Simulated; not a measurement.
# C5H12O2: single points with varied inputs, part 2 of 2

Gaussian basis; the settings change from run to run. Earlier steps stand in the parts before.

### Step 9. LC-wPBE/def2-TZVPD

Set apart from the defaults: density fitting with def2-universal-jkfit.

in.yaml

```yaml
crystal:
  periodic: [false, false, false]
  atoms:
    - {symbol: C, position_ang: [2.377186, -1.052892, -0.749833]}
    - {symbol: C, position_ang: [1.221710, -0.663499, 0.156082]}
    - {symbol: C, position_ang: [0.342934, 0.410403, -0.462743]}
    - {symbol: C, position_ang: [-0.745841, 0.926567, 0.456217]}
    - {symbol: O, position_ang: [-1.415114, 1.966830, -0.253784]}
    - {symbol: C, position_ang: [-1.766460, -0.124908, 0.859768]}
    - {symbol: O, position_ang: [-2.429361, -0.666198, -0.254440]}
    - {symbol: H, position_ang: [2.012117, -1.432201, -1.708100]}
    - {symbol: H, position_ang: [3.020819, -0.194087, -0.959345]}
    - {symbol: H, position_ang: [2.995951, -1.831319, -0.297990]}
    - {symbol: H, position_ang: [1.612882, -0.310433, 1.118012]}
    - {symbol: H, position_ang: [0.621471, -1.552049, 0.375334]}
    - {symbol: H, position_ang: [-0.123148, 0.026984, -1.375667]}
    - {symbol: H, position_ang: [0.956314, 1.267241, -0.759186]}
    - {symbol: H, position_ang: [-0.283717, 1.328700, 1.370455]}
    - {symbol: H, position_ang: [-1.980579, 2.440557, 0.362515]}
    - {symbol: H, position_ang: [-2.484036, 0.332358, 1.560967]}
    - {symbol: H, position_ang: [-1.283518, -0.950721, 1.387440]}
    - {symbol: H, position_ang: [-2.649615, 0.078677, -0.825710]}
basis:
  gaussian: {orbitals: def2-TZVPD, fitting: {mean_field: def2-universal-jkfit}}
hamiltonian: {xc: {name: LC-wPBE}}
output: {forces: true}
```

The run is started by

```
dft run in.yaml --threads 2 --pin off --events-out ev --progress --plain --max-ram 32768MiB --backend cuda --devices 0, --max-vram 18GiB
```

The program printed, cut to the lines that bear on the results:

```text
Functional definition: LC-wPBE
  name "LC-wPBE"
  cite "Vydrov & Scuseria, J. Chem. Phys. 125, 234109 (2006) doi:10.1063/1.2409292"
  cite "Heyd & Scuseria, J. Chem. Phys. 120, 7274 (2004) doi:10.1063/1.1668634"
  cite "Ernzerhof & Perdew, J. Chem. Phys. 109, 3313 (1998) doi:10.1063/1.476928"
  cite "Perdew, Burke & Ernzerhof, Phys. Rev. Lett. 77, 3865 (1996) doi:10.1103/PhysRevLett.77.3865"
  parent pbe
[...]
745 factors; integrals over basis functions are off by at most 8.8e-1 eV
745 factors; integrals over basis functions are off by at most 1.3e-4 eV
[...]
mean field -9473.30177179 eV, -348.1374188787 hartree, gradient 3.5e-5 eV, S^2 0.000000; 0 other end points of the search recorded, 0 dependent functions left out
[...]
reference -9473.30177180 eV, -348.1374188792 hartree; 29, 29 occupied and 344, 344 virtual orbitals, 745 factors
[...]
Atom 9 at     2.995951    -1.831319    -0.297990 Å, force    -0.033522     0.037048    -0.015607 eV/Å
Atom 10 at     1.612882    -0.310433     1.118012 Å, force    -0.014286    -0.013937    -0.054432 eV/Å
Atom 11 at     0.621471    -1.552049     0.375334 Å, force     0.035016     0.042647    -0.023148 eV/Å
Atom 12 at    -0.123148     0.026984    -1.375667 Å, force     0.022751     0.021112     0.047949 eV/Å
Atom 13 at     0.956314     1.267241    -0.759186 Å, force    -0.030617    -0.044038     0.023484 eV/Å
Atom 14 at    -0.283717     1.328700     1.370455 Å, force    -0.043740    -0.012469    -0.065990 eV/Å
Atom 15 at    -1.980579     2.440557     0.362515 Å, force    -0.013643     0.038100    -0.031892 eV/Å
Atom 16 at    -2.484036     0.332358     1.560967 Å, force     0.033873    -0.044769    -0.068597 eV/Å
Atom 17 at    -1.283518    -0.950721     1.387440 Å, force    -0.013378     0.057166    -0.017921 eV/Å
Atom 18 at    -2.649615     0.078677    -0.825710 Å, force    -0.028446    -0.036457    -0.043294 eV/Å
Dipole moment:     0.096361     0.257068     0.356175 e Å
```

It took 5.5 s on 1 × H100 (card shared with other runs) with 2 threads of AMD EPYC 7R13, shared host.

Largest force 0.124 eV/Å, dipole 2.16 D.

### Step 10. SPW92/aug-cc-pVTZ

Changes to in.yaml since step 9:

```diff
@@ -23,4 +23,4 @@
 basis:
-  gaussian: {orbitals: def2-TZVPD, fitting: {mean_field: def2-universal-jkfit}}
-hamiltonian: {xc: {name: LC-wPBE}}
+  gaussian: {orbitals: aug-cc-pVTZ}
+hamiltonian: {xc: {name: SPW92}}
 output: {forces: true}
```

Launched as before.

The program printed, cut to the lines that bear on the results:

```text
Functional definition: SPW92
  name "SPW92"
  cite "Dirac, Proc. Camb. Phil. Soc. 26, 376 (1930) doi:10.1017/S0305004100016108"
  cite "Slater, Phys. Rev. 81, 385 (1951) doi:10.1103/PhysRev.81.385"
  cite "Perdew & Wang, Phys. Rev. B 45, 13244 (1992) doi:10.1103/PhysRevB.45.13244"
[...]
2191 factors; their error is unknown
[...]
mean field -9398.66576388 eV, -345.3945961781 hartree, gradient 2.1e-5 eV, S^2 0.000000; 0 other end points of the search recorded, 0 dependent functions left out
[...]
reference -9398.66583546 eV, -345.3945988086 hartree; 29, 29 occupied and 569, 569 virtual orbitals, 2191 factors
Total energy: -9398.66583546 eV, -345.3945988086 hartree
Atom 0 at     2.377186    -1.052892    -0.749833 Å, force    -0.404966     0.133352     0.320972 eV/Å
Atom 1 at     1.221710    -0.663499     0.156082 Å, force     0.076152     0.267358    -0.510157 eV/Å
[...]
Atom 9 at     2.995951    -1.831319    -0.297990 Å, force     0.158133    -0.194054     0.107006 eV/Å
Atom 10 at     1.612882    -0.310433     1.118012 Å, force     0.086950     0.105756     0.260012 eV/Å
Atom 11 at     0.621471    -1.552049     0.375334 Å, force    -0.211060    -0.242949     0.073248 eV/Å
Atom 12 at    -0.123148     0.026984    -1.375667 Å, force    -0.175477    -0.126784    -0.271207 eV/Å
Atom 13 at     0.956314     1.267241    -0.759186 Å, force     0.172298     0.243288    -0.084254 eV/Å
Atom 14 at    -0.283717     1.328700     1.370455 Å, force     0.153020     0.095436     0.276876 eV/Å
Atom 15 at    -1.980579     2.440557     0.362515 Å, force    -0.396218     0.324039     0.392786 eV/Å
Atom 16 at    -2.484036     0.332358     1.560967 Å, force    -0.192593     0.158365     0.209825 eV/Å
Atom 17 at    -1.283518    -0.950721     1.387440 Å, force     0.200676    -0.264960     0.160941 eV/Å
Atom 18 at    -2.649615     0.078677    -0.825710 Å, force    -0.131801     0.561695    -0.415947 eV/Å
Dipole moment:     0.092145     0.249301     0.328448 e Å
```

Run time: 7 s. Hardware: 1 × H100 (card shared with other runs) with 2 threads of AMD EPYC 7R13, shared host; peak host memory 1.1 GiB.

Largest force 0.715 eV/Å, dipole 2.03 D.

### Step 11. The runs in one table

```tsv
level	charge	multiplicity	geometry	functions	energy (eV)	time
B97/def2-TZVPP	0	1	relaxed	385	-9475.564	16 s
B2PLYP/def2-TZVPD	0	1	relaxed	373	-9470.695	9 s
BLYP/STO-3G	0	1	relaxed	47	-9347.562	2.4 s
wB97/pcseg-2	0	3	relaxed, point charge	378	-9469.822	25 s
PBEsol/STO-3G	1	2	relaxed	47	-9297.925	6 s
HSE06/def2-TZVPP	0	3	relaxed	385	-9460.571	15 s
B3LYP5/6-31G	1	2	scaled	87	-9455.239	6 s
LC-wPBE/def2-TZVPD	0	1	relaxed	373	-9473.302	5.5 s
SPW92/aug-cc-pVTZ	0	1	relaxed	598	-9398.666	7 s
```

### Step 12. What came out

The summary covers parts 1 to 2.

| quantity | value |
| --- | --- |
| runs | 9 |
| quickest | BLYP/STO-3G, 2.4 s |
| slowest | wB97/pcseg-2, 25 s |
| spread of total energies, same state and geometry | 128.0 eV |
| dipole, same state and geometry | 1.62 to 2.16 D |

In words: wB97/pcseg-2 took 10 times as long as BLYP/STO-3G. The jobs differ in tasks and options as well as level. The totals spread over 128 eV; they can't be compared across methods or bases. At the PBE0-D4/def2-TZVP geometry and in the same state, the sound runs without point charges leave forces up to 5.36 eV/Å (BLYP/STO-3G). At that geometry and state the dipole changes by 33 % between the lowest and highest value.
